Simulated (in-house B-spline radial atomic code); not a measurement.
# Md⁵⁰⁺: excited configurations

Wanted: excitation energies of Md⁵⁰⁺ as differences of total energies (ΔSCF).

Method: Dirac-Hartree-Fock, average of configuration, Fermi nucleus, basis-set limit. Code: in-house B-spline radial atomic code version 1.

## Step 1: Starting point

- element: mendelevium (Z = 101)
- charge: +50
- electrons: 51
- configuration: [Kr] 4d10 4f5
- Hamiltonian: Dirac-Coulomb
- nucleus: Fermi, rms radius 5.892 fm

The outer shells:

[Kr] 4d10 4f5
```
[Kr] core
4d [↑↓][↑↓][↑↓][↑↓][↑↓]
4f [↑ ][↑ ][↑ ][↑ ][↑ ][  ][  ]
```

The boxes draw the filling by Hund's rule, which heavy ions in jj coupling don't follow; these runs average over all states of the configuration.

Settings, as recorded:

```ini
Z = 101
electrons = 51.0
configuration = [Kr] 4d10 4f5
hamiltonian = dirac
method = hf
spin_polarised = False
nucleus = fermi
rms_radius = 5.892056891708521
mass_number = 258
atomic_mass = 258.098433634
speed_of_light = 137.035999084
```

This reference run was done before. Its total energy is -34135.753137 hartree, and its levels are (the highest eight at most):

| orbital | occupation | energy (eV) | <r> (bohr) |
| --- | --- | --- | --- |
| 3d5/2 | 6 | -6961.75 | 0.1242 |
| 4s1/2 | 2 | -4163.95 | 0.2641 |
| 4p1/2 | 2 | -3963.12 | 0.2598 |
| 4p3/2 | 4 | -3507.93 | 0.2914 |
| 4d3/2 | 4 | -3195.92 | 0.2809 |
| 4d5/2 | 6 | -3111.01 | 0.2896 |
| 4f5/2 | 2.14286 | -2746.44 | 0.2631 |
| 4f7/2 | 2.85714 | -2721.22 | 0.2670 |

## Step 2: Run with [Kr] 4d9 4f5 6d1

Settings: those of step 1 with these lines changed.

```diff
@@ -2,3 +2,3 @@
 electrons = 51.0
-configuration = [Kr] 4d10 4f5
+configuration = [Kr] 4d9 4f5 6d1
 hamiltonian = dirac
```

From the run's result record (rounded, not every field):

```text
{
  "status": "converged",
  "iterations": 8,
  "energy [hartree]": {"total": -34064.1817665, "kinetic": 44577.6009403, "nuclear": -85803.6351796, "coulomb": 7609.17520279, "exact_exchange": -447.322730089},
  "breit [hartree]": {"gaunt": 58.11016, "retardation": -5.982913, "frequency_dependence": -1.579369},
  "qed [hartree]": {"self_energy": 51.45763, "uehling": -14.9939, "wichmann_kroll": 0.8787964},
  "recoil [hartree]": 0.04023032,
  "total_with_corrections [hartree]": -33976.2511288,
  "orbitals [hartree, bohr; first row names the columns]": [
    ["name", "occ", "eps", "<r>"],
    ["1s1/2", 2.0, -5478.6848, 0.011811],
    ["2s1/2", 2.0, -1140.011, 0.048627],
    ["2p1/2", 2.0, -1105.2043, 0.03882],
    ["2p3/2", 4.0, -878.55374, 0.050307],
    ["3s1/2", 2.0, -362.79204, 0.12657],
    ["3p1/2", 2.0, -346.98458, 0.11821],
    ["3p3/2", 4.0, -292.30448, 0.13809],
    ["3d3/2", 4.0, -268.24292, 0.11859],
    ["3d5/2", 6.0, -257.86389, 0.12429],
    ["4s1/2", 2.0, -154.51189, 0.26347],
    ["4p1/2", 2.0, -147.11094, 0.25912],
    ["4p3/2", 4.0, -130.26908, 0.29048],
    ["4d3/2", 3.6, -118.94703, 0.27953],
    ["4d5/2", 5.4, -115.8001, 0.28818],
    ["4f5/2", 2.1429, -102.45878, 0.26164],
    ["4f7/2", 2.8571, -101.52159, 0.26546],
    ["6d3/2", 0.4, -44.312623, 0.81106],
    ["6d5/2", 0.6, -43.658236, 0.82401]
  ],
  "sum_r [bohr^k]": {"-1": 849.8631, "1": 9.569269, "2": 3.031804},
  "energy_minus_base [hartree]": 71.5713709,
  "energy_minus_base_with_corrections [hartree]": 71.4881401
}
```

It took 0.83 s on 1 thread, shared host.

energy_minus_base is the energy less that of the reference run.

## Step 3: Configuration [Kr] 4d9 4f5 7s1

Settings: those of step 2 with these lines changed.

```diff
@@ -2,3 +2,3 @@
 electrons = 51.0
-configuration = [Kr] 4d9 4f5 6d1
+configuration = [Kr] 4d9 4f5 7s1
 hamiltonian = dirac
```

From the record:

```text
{
  "status": "converged",
  "iterations": 8,
  "energy [hartree]": {"total": -34056.3860041, "kinetic": 44576.2690853, "nuclear": -85778.1553228, "coulomb": 7592.73003026, "exact_exchange": -447.229796764},
  "breit [hartree]": {"gaunt": 58.10986, "retardation": -5.981412, "frequency_dependence": -1.578888},
  "qed [hartree]": {"self_energy": 51.48482, "uehling": -15.00238, "wichmann_kroll": 0.8792568},
  "recoil [hartree]": 0.04024798,
  "total_with_corrections [hartree]": -33968.4345041,
  "orbitals [hartree, bohr; first row names the columns]": [
    ["name", "occ", "eps", "<r>"],
    ["1s1/2", 2.0, -5479.0309, 0.011811],
    ["2s1/2", 2.0, -1140.393, 0.048626],
    ["2p1/2", 2.0, -1105.576, 0.03882],
    ["2p3/2", 4.0, -878.92763, 0.050307],
    ["3s1/2", 2.0, -363.14361, 0.12656],
    ["3p1/2", 2.0, -347.33179, 0.11821],
    ["3p3/2", 4.0, -292.64336, 0.13808],
    ["3d3/2", 4.0, -268.58836, 0.11858],
    ["3d5/2", 6.0, -258.20686, 0.12428],
    ["4s1/2", 2.0, -154.81983, 0.2634],
    ["4p1/2", 2.0, -147.41082, 0.25907],
    ["4p3/2", 4.0, -130.56115, 0.29041],
    ["4d3/2", 3.6, -119.23693, 0.27946],
    ["4d5/2", 5.4, -116.0878, 0.2881],
    ["4f5/2", 2.1429, -102.7563, 0.26153],
    ["4f7/2", 2.8571, -101.81804, 0.26535],
    ["7s1/2", 1.0, -36.12296, 1.0626]
  ],
  "sum_r [bohr^k]": {"-1": 849.611, "1": 9.811104, "2": 3.534678},
  "energy_minus_base [hartree]": 79.3671333,
  "energy_minus_base_with_corrections [hartree]": 79.3047648
}
```

Wall time 0.79 s (1 thread, shared host).

Radial density 4πr²n(r) and radial functions P(r) = rR(r):

| r (bohr) | 4πr²n | 4d5/2 | 4f7/2 | 7s1/2 |
| --- | --- | --- | --- | --- |
| 0.00130 | 52.11 | 0.0001 | 0.0000 | 0.1565 |
| 0.00198 | 80.67 | 0.0004 | 0.0000 | 0.1892 |
| 0.00301 | 115.8 | 0.0013 | 0.0000 | 0.2152 |
| 0.00458 | 149.4 | 0.0042 | 0.0000 | 0.2205 |
| 0.00696 | 166.1 | 0.0130 | 0.0002 | 0.1824 |
| 0.0106 | 156.2 | 0.0393 | 0.0009 | 0.0746 |
| 0.0161 | 143.0 | 0.1107 | 0.0039 | -0.1052 |
| 0.0244 | 169.1 | 0.2830 | 0.0164 | -0.2863 |
| 0.0372 | 199.5 | 0.6346 | 0.0645 | -0.2856 |
| 0.0565 | 167.1 | 1.1245 | 0.2199 | 0.0598 |
| 0.0858 | 181.1 | 1.3290 | 0.6205 | 0.4383 |
| 0.130 | 162.9 | 0.4588 | 1.3418 | 0.0690 |
| 0.198 | 99.91 | -1.3824 | 2.0278 | -0.5825 |
| 0.301 | 94.12 | -2.0857 | 1.8257 | 0.3061 |
| 0.458 | 15.82 | -0.9486 | 0.7810 | 0.3312 |
| 0.697 | 0.9105 | -0.1114 | 0.1076 | -0.8467 |
| 1.06 | 1.438 | -0.0019 | 0.0026 | 1.1991 |
| 1.61 | 0.2338 | 0.0000 | 0.0000 | 0.4835 |
| 2.45 | 7.111e-05 | 0.0000 | 0.0000 | 0.0084 |
| 3.72 | 4.951e-09 | 0.0000 | 0.0000 | -0.0001 |

Clear maxima of the radial density (full grid of the record): 0.0070, 0.037, 0.11, 0.24, 1.1 bohr.

X-ray form factor of the spherical density:

| sinθ/λ (1/Å) | f (electrons) |
| --- | --- |
| 0 | 51.000 |
| 0.1 | 50.743 |
| 0.2 | 50.014 |
| 0.3 | 48.917 |
| 0.4 | 47.572 |
| 0.6 | 44.448 |
| 0.8 | 40.856 |
| 1 | 36.850 |
| 1.4 | 28.923 |
| 1.8 | 22.709 |
| 2.5 | 16.343 |
| 4 | 10.472 |
| 6 | 5.977 |

## Step 4: Configuration [Kr] 4d9 4f5 8g1

Settings: those of step 3 with these lines changed.

```diff
@@ -2,3 +2,3 @@
 electrons = 51.0
-configuration = [Kr] 4d9 4f5 7s1
+configuration = [Kr] 4d9 4f5 8g1
 hamiltonian = dirac
```

From the record:

```text
{
  "status": "converged",
  "iterations": 8,
  "energy [hartree]": {"total": -34041.2667199, "kinetic": 44553.9659198, "nuclear": -85723.2594921, "coulomb": 7575.11662216, "exact_exchange": -447.089769834},
  "breit [hartree]": {"gaunt": 58.08235, "retardation": -5.977728, "frequency_dependence": -1.579387},
  "qed [hartree]": {"self_energy": 51.45824, "uehling": -14.99429, "wichmann_kroll": 0.8788189},
  "recoil [hartree]": 0.04022397,
  "total_with_corrections [hartree]": -33953.3584929,
  "orbitals [hartree, bohr; first row names the columns]": [
    ["name", "occ", "eps", "<r>"],
    ["1s1/2", 2.0, -5479.486, 0.011811],
    ["2s1/2", 2.0, -1140.7912, 0.048625],
    ["2p1/2", 2.0, -1105.9918, 0.038819],
    ["2p3/2", 4.0, -879.33093, 0.050305],
    ["3s1/2", 2.0, -363.49058, 0.12656],
    ["3p1/2", 2.0, -347.69083, 0.1182],
    ["3p3/2", 4.0, -292.99303, 0.13807],
    ["3d3/2", 4.0, -268.94829, 0.11857],
    ["3d5/2", 6.0, -258.56393, 0.12426],
    ["4s1/2", 2.0, -155.12665, 0.2634],
    ["4p1/2", 2.0, -147.72733, 0.25904],
    ["4p3/2", 4.0, -130.87302, 0.29037],
    ["4d3/2", 3.6, -119.55329, 0.27941],
    ["4d5/2", 5.4, -116.40274, 0.28805],
    ["4f5/2", 2.1429, -103.07589, 0.26147],
    ["4f7/2", 2.8571, -102.13686, 0.26528],
    ["8g7/2", 0.44444, -21.020516, 1.618],
    ["8g9/2", 0.55556, -20.989391, 1.621]
  ],
  "sum_r [bohr^k]": {"-1": 849.0673, "1": 10.36698, "2": 5.248753},
  "energy_minus_base [hartree]": 94.4864175,
  "energy_minus_base_with_corrections [hartree]": 94.380776
}
```

Run time: 1 s. Hardware: 1 thread, shared host.

## Step 5: Configuration [Kr] 4d9 4f5 7p1

Settings: those of step 4 with these lines changed.

```diff
@@ -2,3 +2,3 @@
 electrons = 51.0
-configuration = [Kr] 4d9 4f5 8g1
+configuration = [Kr] 4d9 4f5 7p1
 hamiltonian = dirac
```

From the record:

```text
{
  "status": "converged",
  "iterations": 8,
  "energy [hartree]": {"total": -34054.0522006, "kinetic": 44569.8269204, "nuclear": -85767.243485, "coulomb": 7590.57040358, "exact_exchange": -447.206039521},
  "breit [hartree]": {"gaunt": 58.1145, "retardation": -5.982798, "frequency_dependence": -1.58085},
  "qed [hartree]": {"self_energy": 51.46251, "uehling": -14.99476, "wichmann_kroll": 0.8788576},
  "recoil [hartree]": 0.04022525,
  "total_with_corrections [hartree]": -33966.1145113,
  "orbitals [hartree, bohr; first row names the columns]": [
    ["name", "occ", "eps", "<r>"],
    ["1s1/2", 2.0, -5479.0678, 0.011811],
    ["2s1/2", 2.0, -1140.4257, 0.048627],
    ["2p1/2", 2.0, -1105.6173, 0.038819],
    ["2p3/2", 4.0, -878.96913, 0.050307],
    ["3s1/2", 2.0, -363.18022, 0.12657],
    ["3p1/2", 2.0, -347.3774, 0.1182],
    ["3p3/2", 4.0, -292.68887, 0.13808],
    ["3d3/2", 4.0, -268.63243, 0.11858],
    ["3d5/2", 6.0, -258.25105, 0.12428],
    ["4s1/2", 2.0, -154.8561, 0.26342],
    ["4p1/2", 2.0, -147.45656, 0.25906],
    ["4p3/2", 4.0, -130.60619, 0.29039],
    ["4d3/2", 3.6, -119.28088, 0.27945],
    ["4d5/2", 5.4, -116.1316, 0.2881],
    ["4f5/2", 2.1429, -102.80061, 0.26153],
    ["4f7/2", 2.8571, -101.86226, 0.26534],
    ["7p1/2", 0.33333, -35.075242, 1.0759],
    ["7p3/2", 0.66667, -33.146027, 1.1394]
  ],
  "sum_r [bohr^k]": {"-1": 849.5028, "1": 9.866625, "2": 3.673693},
  "energy_minus_base [hartree]": 81.7009368,
  "energy_minus_base_with_corrections [hartree]": 81.6247576
}
```

It took 0.83 s on 1 thread, shared host.

## Step 6: Run with [Kr] 4d9 4f5 7g1

Settings: those of step 5 with these lines changed.

```diff
@@ -2,3 +2,3 @@
 electrons = 51.0
-configuration = [Kr] 4d9 4f5 7p1
+configuration = [Kr] 4d9 4f5 7g1
 hamiltonian = dirac
```

From the record:

```text
{
  "status": "converged",
  "iterations": 8,
  "energy [hartree]": {"total": -34047.7906305, "kinetic": 44560.4533177, "nuclear": -85748.952203, "coulomb": 7587.85676194, "exact_exchange": -447.148507249},
  "breit [hartree]": {"gaunt": 58.08241, "retardation": -5.977831, "frequency_dependence": -1.579356},
  "qed [hartree]": {"self_energy": 51.45808, "uehling": -14.99426, "wichmann_kroll": 0.8788171},
  "recoil [hartree]": 0.04023644,
  "total_with_corrections [hartree]": -33959.8825326,
  "orbitals [hartree, bohr; first row names the columns]": [
    ["name", "occ", "eps", "<r>"],
    ["1s1/2", 2.0, -5479.2311, 0.011811],
    ["2s1/2", 2.0, -1140.535, 0.048625],
    ["2p1/2", 2.0, -1105.7359, 0.038819],
    ["2p3/2", 4.0, -879.07456, 0.050305],
    ["3s1/2", 2.0, -363.23192, 0.12656],
    ["3p1/2", 2.0, -347.43237, 0.1182],
    ["3p3/2", 4.0, -292.73439, 0.13807],
    ["3d3/2", 4.0, -268.68996, 0.11857],
    ["3d5/2", 6.0, -258.30551, 0.12426],
    ["4s1/2", 2.0, -154.87547, 0.26342],
    ["4p1/2", 2.0, -147.47603, 0.25906],
    ["4p3/2", 4.0, -130.62578, 0.2904],
    ["4d3/2", 3.6, -119.30526, 0.27945],
    ["4d5/2", 5.4, -116.15576, 0.28809],
    ["4f5/2", 2.1429, -102.82591, 0.26152],
    ["4f7/2", 2.8571, -101.88723, 0.26533],
    ["7g7/2", 0.44444, -27.552566, 1.1855],
    ["7g9/2", 0.55556, -27.507323, 1.1882]
  ],
  "sum_r [bohr^k]": {"-1": 849.3217, "1": 9.935111, "2": 3.877039},
  "energy_minus_base [hartree]": 87.9625069,
  "energy_minus_base_with_corrections [hartree]": 87.8567363
}
```

Wall time 1 s (1 thread, shared host).

## Step 7: Energies above the reference

| net move | configuration | energy above the reference (eV) | with Breit, QED, recoil (eV) | largest <r> (bohr) |
| --- | --- | --- | --- | --- |
| 4d → 6d | [Kr] 4d9 4f5 6d1 | 1947.56 | 1945.29 | 0.824 |
| 4d → 7s | [Kr] 4d9 4f5 7s1 | 2159.69 | 2157.99 | 1.06 |
| 4d → 7p | [Kr] 4d9 4f5 7p1 | 2223.20 | 2221.12 | 1.14 |
| 4d → 7g | [Kr] 4d9 4f5 7g1 | 2393.58 | 2390.70 | 1.19 |
| 4d → 8g | [Kr] 4d9 4f5 8g1 | 2571.11 | 2568.23 | 1.62 |

Quantum defects of the promoted electron, δ = n − ζ/√(−2ε) with ζ = 51 and ε its orbital energy in hartree:

| promotion | δ |
| --- | --- |
| 4d → 6d | 0.558 |
| 4d → 7s | 1.000 |
| 4d → 7p | 0.796 |
| 4d → 7g | 0.127 |
| 4d → 8g | 0.131 |

**Reading.** The lowest of them is 4d → 6d at 1947.56 eV and the highest 4d → 8g at 2571.11 eV. Two partly filled shells share a symmetry and can mix in the average, which may lower the energy, for: 4d → 6d. These are averages over configurations, without correlation, not spectroscopic levels.
